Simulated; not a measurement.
**H₄InO₂Si radical: single points with varied inputs**

How do the results and run time of H₄InO₂Si radical respond when the settings are drawn wide?

Computed with an electronic-structure code, Gaussian basis. Level: the settings change from run to run.

1 further run of the same task is left out (for a known fault of the program).

### 1 The relaxed structure

The structure was relaxed beforehand with PBE0-D4 in a triple-zeta def2 set. In takes a core potential in def2 sets; no spin-orbit term is included.

SMILES `[OH][In][O][SiH3]`, 8 atoms, charge 0, spin multiplicity 2.

Atoms are counted from 1 here; the program's logs count them from 0.

Bond lengths: O1–In2 2.001 Å, O1–H5 0.964 Å, In2–O3 2.006 Å, O3–Si4 1.630 Å, Si4–H6 1.491 Å, Si4–H7 1.488 Å, Si4–H8 1.493 Å. Angles: In2–O1–H5 108.9°, O1–In2–O3 112.2°, In2–O3–Si4 138.4°, O3–Si4–H6 111.7°, O3–Si4–H7 109.0°, O3–Si4–H8 111.8°, H6–Si4–H7 108.5°, H6–Si4–H8 107.3°, H7–Si4–H8 108.4°.

### 2 BHLYP/def2-SVPD

Set apart from the defaults: atoms shaken by 0.15 Å, D3(BJ) dispersion.

in.yaml

```yaml
crystal:
  periodic: [false, false, false]
  atoms:
    - {symbol: O, position_ang: [-1.515782, 2.670140, -1.096801]}
    - {symbol: In, position_ang: [-1.861439, 0.719148, -0.362958]}
    - {symbol: O, position_ang: [0.193079, 0.123095, -0.050938]}
    - {symbol: Si, position_ang: [0.672985, -1.413739, 0.346607]}
    - {symbol: H, position_ang: [-0.604642, 3.134988, -0.936344]}
    - {symbol: H, position_ang: [1.033669, -2.129465, -0.704010]}
    - {symbol: H, position_ang: [2.282241, -1.256334, 0.850716]}
    - {symbol: H, position_ang: [0.128547, -1.983512, 1.536429]}
basis:
  gaussian: {orbitals: def2-SVPD}
magnetization: {spin_polarized: true, initial_magnetization: 1}
hamiltonian: {xc: {name: BHLYP}, dispersion: d3bj}
output: {forces: true}
```

Started as:

```sh
$ dft run in.yaml --threads 4 --pin off --events-out ev --progress --plain --max-ram 10444MiB
```

Standard output:

```text
Functional definition: BHLYP
  name "BHLYP"
  cite "Becke, J. Chem. Phys. 98, 1372 (1993) doi:10.1063/1.464304"
  cite "Becke, Phys. Rev. A 38, 3098 (1988) doi:10.1103/PhysRevA.38.3098"
  cite "Lee, Yang & Parr, Phys. Rev. B 37, 785 (1988) doi:10.1103/PhysRevB.37.785"
  parameter a = 0.5
  exchange = (1 - a)*b88_x + a*exact_x
  correlation = lyp_c
1414 factors; integrals over basis functions are off by at most 1.3e-3 eV
mean field evaluation 1: about -17189.5678 eV, gradient 5.2e1 eV
mean field evaluation 2: about -17139.2014 eV, gradient 1.1e2 eV
mean field evaluation 4: about -17200.0518 eV, gradient 9.9e0 eV
mean field evaluation 8: about -17200.5028 eV, gradient 6.6e-1 eV
mean field evaluation 16: about -17200.5110 eV, gradient 5.5e-3 eV
mean field -17200.51101446 eV, -632.1071208563 hartree, gradient 8.0e-5 eV, S^2 0.764651; 0 other end points of the search recorded, 0 dependent functions left out
the calculation of the forces begins
reference -17200.51121462 eV, -632.1071282122 hartree; 28, 27 occupied and 106, 107 virtual orbitals, 1414 factors
Total energy: -17200.75968448 eV, -632.1162593109 hartree
Atom 0 at    -1.515782     2.670140    -1.096801 Å, force     2.121138     0.643484     0.748075 eV/Å
Atom 1 at    -1.861439     0.719148    -0.362958 Å, force     2.156478     1.372551    -0.376169 eV/Å
Atom 2 at     0.193079     0.123095    -0.050938 Å, force    -2.040908    -0.568398     0.056764 eV/Å
Atom 3 at     0.672985    -1.413739     0.346607 Å, force     3.776315     3.899816     3.229952 eV/Å
Atom 4 at    -0.604642     3.134988    -0.936344 Å, force    -2.897850    -1.954347    -0.333689 eV/Å
Atom 5 at     1.033669    -2.129465    -0.704010 Å, force    -0.005754    -2.752654    -3.445063 eV/Å
Atom 6 at     2.282241    -1.256334     0.850716 Å, force    -2.037458    -0.000173    -0.355798 eV/Å
Atom 7 at     0.128547    -1.983512     1.536429 Å, force    -1.071962    -0.640278     0.475928 eV/Å
Dipole moment:    -0.776214    -0.388253     0.104371 e Å
```

Run time: 4.2 s. Hardware: 4 threads of Arm Neoverse V2, shared host; peak memory 0.49 GiB.

Largest force 6.317 eV/Å, dipole 4.20 D, ⟨S²⟩ 0.765.

### 3 B2PLYP/def2-SVP

in.yaml

```yaml
crystal:
  periodic: [false, false, false]
  atoms:
    - {symbol: O, position_ang: [-1.599107, 2.778239, -0.886380]}
    - {symbol: In, position_ang: [-1.681690, 0.842156, -0.387686]}
    - {symbol: O, position_ang: [0.134199, 0.081156, -0.003447]}
    - {symbol: Si, position_ang: [0.790449, -1.346229, 0.430022]}
    - {symbol: H, position_ang: [-0.678861, 3.065916, -0.870828]}
    - {symbol: H, position_ang: [0.776526, -2.323802, -0.696310]}
    - {symbol: H, position_ang: [2.202007, -1.125473, 0.845490]}
    - {symbol: H, position_ang: [0.056477, -1.971962, 1.569139]}
basis:
  gaussian: {orbitals: def2-SVP}
magnetization: {spin_polarized: true, initial_magnetization: 1}
hamiltonian: {xc: {name: B2PLYP}}
```

Same command.

Standard output:

```text
Functional definition: B2PLYP
  name "B2PLYP"
  cite "Grimme, J. Chem. Phys. 124, 034108 (2006) doi:10.1063/1.2148954"
  cite "Becke, Phys. Rev. A 38, 3098 (1988) doi:10.1103/PhysRevA.38.3098"
  cite "Lee, Yang & Parr, Phys. Rev. B 37, 785 (1988) doi:10.1103/PhysRevB.37.785"
  parameter a = 0.53
  parameter c = 0.27
  exchange = (1 - a)*b88_x + a*exact_x
  correlation = (1 - c)*lyp_c + c*(mp2_os + mp2_ss)
965 factors; integrals over basis functions are off by at most 1.1e-3 eV
mean field evaluation 1: about -17177.6609 eV, gradient 4.6e1 eV
mean field evaluation 2: about -17177.6690 eV, gradient 4.6e1 eV
mean field evaluation 4: about -17186.0751 eV, gradient 3.4e0 eV
mean field evaluation 8: about -17186.1666 eV, gradient 1.7e-1 eV
mean field evaluation 16: about -17186.1670 eV, gradient 4.1e-4 eV
mean field evaluation 32: about -17186.1644 eV, gradient 4.2e-1 eV
mean field -17186.16695934 eV, -631.5799865533 hartree, gradient 5.5e-6 eV, S^2 0.757014; 1 other end points of the search recorded, 0 dependent functions left out
11 core orbitals not correlated: weight in the atoms' cores, before any rotation towards them, 1.000 or more for the frozen orbitals, at most 0.000 for the correlated occupied ones
reference -17186.16713509 eV, -631.5799930121 hartree; 17, 16 occupied and 64, 65 virtual orbitals, 965 factors
second order -18.66400957 eV of doubles, -0.00000000 eV of singles
Total energy: -17191.20641767 eV, -631.7651832313 hartree
```

Wall time 2.4 s (4 threads of Arm Neoverse V2, shared host); peak memory 0.29 GiB.

⟨S²⟩ 0.757.

### 4 B3LYP5/def2-SVPD

Options: charge +1, multiplicity 1, atoms shaken by 0.15 Å, a point charge of 2.00 e beside it, high accuracy.

in.yaml

```yaml
crystal:
  periodic: [false, false, false]
  atoms:
    - {symbol: O, position_ang: [-1.827471, 2.940000, -0.998985]}
    - {symbol: In, position_ang: [-1.540062, 1.210731, -0.563420]}
    - {symbol: O, position_ang: [0.084094, 0.337104, 0.001567]}
    - {symbol: Si, position_ang: [1.248292, -1.261037, 0.046848]}
    - {symbol: H, position_ang: [-0.456603, 3.172913, -1.078460]}
    - {symbol: H, position_ang: [0.915617, -2.029301, -0.622741]}
    - {symbol: H, position_ang: [2.162714, -1.178949, 0.886196]}
    - {symbol: H, position_ang: [0.111282, -1.931493, 1.783985]}
basis:
  gaussian: {orbitals: def2-SVPD, point_charges: [{charge: 2.00, position_ang: [6.195, -0.886, -0.660]}]}
total_charge: 1
hamiltonian: {xc: {name: B3LYP5}}
accuracy: high
output: {forces: true}
```

Same command.

Standard output:

```text
Functional definition: B3LYP5
  name "B3LYP5"
  cite "Stephens, Devlin, Chabalowski & Frisch, J. Phys. Chem. 98, 11623 (1994) doi:10.1021/j100096a001"
  cite "Becke, Phys. Rev. A 38, 3098 (1988) doi:10.1103/PhysRevA.38.3098"
  cite "Lee, Yang & Parr, Phys. Rev. B 37, 785 (1988) doi:10.1103/PhysRevB.37.785"
  cite "Vosko, Wilk & Nusair, Can. J. Phys. 58, 1200 (1980) doi:10.1139/p80-159"
  parameter a0 = 0.2
  parameter ax = 0.72
  parameter ac = 0.81
  exchange = (1 - a0 - ax)*slater_x + ax*b88_x + a0*exact_x
  correlation = (1 - ac)*vwn5_c + ac*lyp_c
2803 factors; integrals over basis functions are off by at most 3.1e-9 eV
mean field evaluation 1: about -17151.0736 eV, gradient 1.2e2 eV
mean field evaluation 2: about -16905.2325 eV, gradient 2.5e2 eV
mean field evaluation 4: about -17025.1665 eV, gradient 1.8e2 eV
mean field evaluation 8: about -17181.2859 eV, gradient 2.9e-2 eV
mean field -17181.28590243 eV, -631.4006110204 hartree, gradient 2.6e-8 eV, S^2 0.000000; 0 other end points of the search recorded, 0 dependent functions left out
the calculation of the forces begins
reference -17181.28595071 eV, -631.4006127947 hartree; 27, 27 occupied and 107, 107 virtual orbitals, 2803 factors
Total energy: -17181.28595071 eV, -631.4006127947 hartree
Atom 0 at    -1.827471     2.940000    -0.998985 Å, force     4.337341     5.543167    -1.616001 eV/Å
Atom 1 at    -1.540062     1.210731    -0.563420 Å, force     0.835090    -4.793235     1.372461 eV/Å
Atom 2 at     0.084094     0.337104     0.001567 Å, force     2.809546    -2.871817    -0.264171 eV/Å
Atom 3 at     1.248292    -1.261037     0.046848 Å, force    -5.104642    14.703711    11.086030 eV/Å
Atom 4 at    -0.456603     3.172913    -1.078460 Å, force    -5.411935    -0.191828     0.152048 eV/Å
Atom 5 at     0.915617    -2.029301    -0.622741 Å, force    -5.556337   -13.912640   -12.904375 eV/Å
Atom 6 at     2.162714    -1.178949     0.886196 Å, force     6.065213     1.024468     4.411003 eV/Å
Atom 7 at     0.111282    -1.931493     1.783985 Å, force     1.584935     0.553461    -2.254791 eV/Å
Dipole moment:    -0.443941    -0.076136    -0.284305 e Å
```

Wall time 6.5 s (4 threads of Arm Neoverse V2, shared host); peak memory 0.61 GiB.

Largest force 19.773 eV/Å.

### 5 B3LYP5/def2-TZVPD

This run has high accuracy, the search for lower states set to light.

in.yaml

```yaml
crystal:
  periodic: [false, false, false]
  atoms:
    - {symbol: O, position_ang: [-1.599107, 2.778239, -0.886380]}
    - {symbol: In, position_ang: [-1.681690, 0.842156, -0.387686]}
    - {symbol: O, position_ang: [0.134199, 0.081156, -0.003447]}
    - {symbol: Si, position_ang: [0.790449, -1.346229, 0.430022]}
    - {symbol: H, position_ang: [-0.678861, 3.065916, -0.870828]}
    - {symbol: H, position_ang: [0.776526, -2.323802, -0.696310]}
    - {symbol: H, position_ang: [2.202007, -1.125473, 0.845490]}
    - {symbol: H, position_ang: [0.056477, -1.971962, 1.569139]}
basis:
  gaussian: {orbitals: def2-TZVPD}
magnetization: {spin_polarized: true, initial_magnetization: 1}
hamiltonian: {xc: {name: B3LYP5}}
accuracy: high
scf: {lower_state_search: light}
output: {forces: true}
```

Same command.

Standard output:

```text
Functional definition: B3LYP5
  name "B3LYP5"
  cite "Stephens, Devlin, Chabalowski & Frisch, J. Phys. Chem. 98, 11623 (1994) doi:10.1021/j100096a001"
  cite "Becke, Phys. Rev. A 38, 3098 (1988) doi:10.1103/PhysRevA.38.3098"
  cite "Lee, Yang & Parr, Phys. Rev. B 37, 785 (1988) doi:10.1103/PhysRevB.37.785"
  cite "Vosko, Wilk & Nusair, Can. J. Phys. 58, 1200 (1980) doi:10.1139/p80-159"
  parameter a0 = 0.2
  parameter ax = 0.72
  parameter ac = 0.81
  exchange = (1 - a0 - ax)*slater_x + ax*b88_x + a0*exact_x
  correlation = (1 - ac)*vwn5_c + ac*lyp_c
3716 factors; integrals over basis functions are off by at most 3.8e-9 eV
mean field evaluation 1: about -17195.9621 eV, gradient 6.6e1 eV
mean field evaluation 2: about -17067.5836 eV, gradient 1.7e2 eV
mean field evaluation 4: about -17210.6635 eV, gradient 1.0e1 eV
mean field evaluation 8: about -17211.1093 eV, gradient 4.1e-1 eV
mean field evaluation 16: about -17211.1101 eV, gradient 6.9e-4 eV
mean field -17211.11013401 eV, -632.4966313156 hartree, gradient 7.0e-8 eV, S^2 0.753584; 0 other end points of the search recorded, 0 dependent functions left out
the calculation of the forces begins
reference -17211.11017963 eV, -632.4966329920 hartree; 28, 27 occupied and 187, 188 virtual orbitals, 3716 factors
Total energy: -17211.11017963 eV, -632.4966329920 hartree
Atom 0 at    -1.599107     2.778239    -0.886380 Å, force    -0.139643     0.340951    -0.103366 eV/Å
Atom 1 at    -1.681690     0.842156    -0.387686 Å, force    -0.359243    -0.244659     0.025239 eV/Å
Atom 2 at     0.134199     0.081156    -0.003447 Å, force     0.206947     0.018126     0.022469 eV/Å
Atom 3 at     0.790449    -1.346229     0.430022 Å, force     0.157803    -0.286064     0.084714 eV/Å
Atom 4 at    -0.678861     3.065916    -0.870828 Å, force     0.161509     0.094838    -0.008030 eV/Å
Atom 5 at     0.776526    -2.323802    -0.696310 Å, force     0.002322     0.046797     0.048336 eV/Å
Atom 6 at     2.202007    -1.125473     0.845490 Å, force    -0.064962    -0.004189    -0.020298 eV/Å
Atom 7 at     0.056477    -1.971962     1.569139 Å, force     0.035266     0.034200    -0.049064 eV/Å
Dipole moment:    -0.238255    -0.153487     0.016626 e Å
```

It took 20 s on 4 threads of Arm Neoverse V2, shared host; peak memory 1.6 GiB.

Largest force 0.435 eV/Å, dipole 1.36 D, ⟨S²⟩ 0.754.

(Part 1 of 2 ends here.)
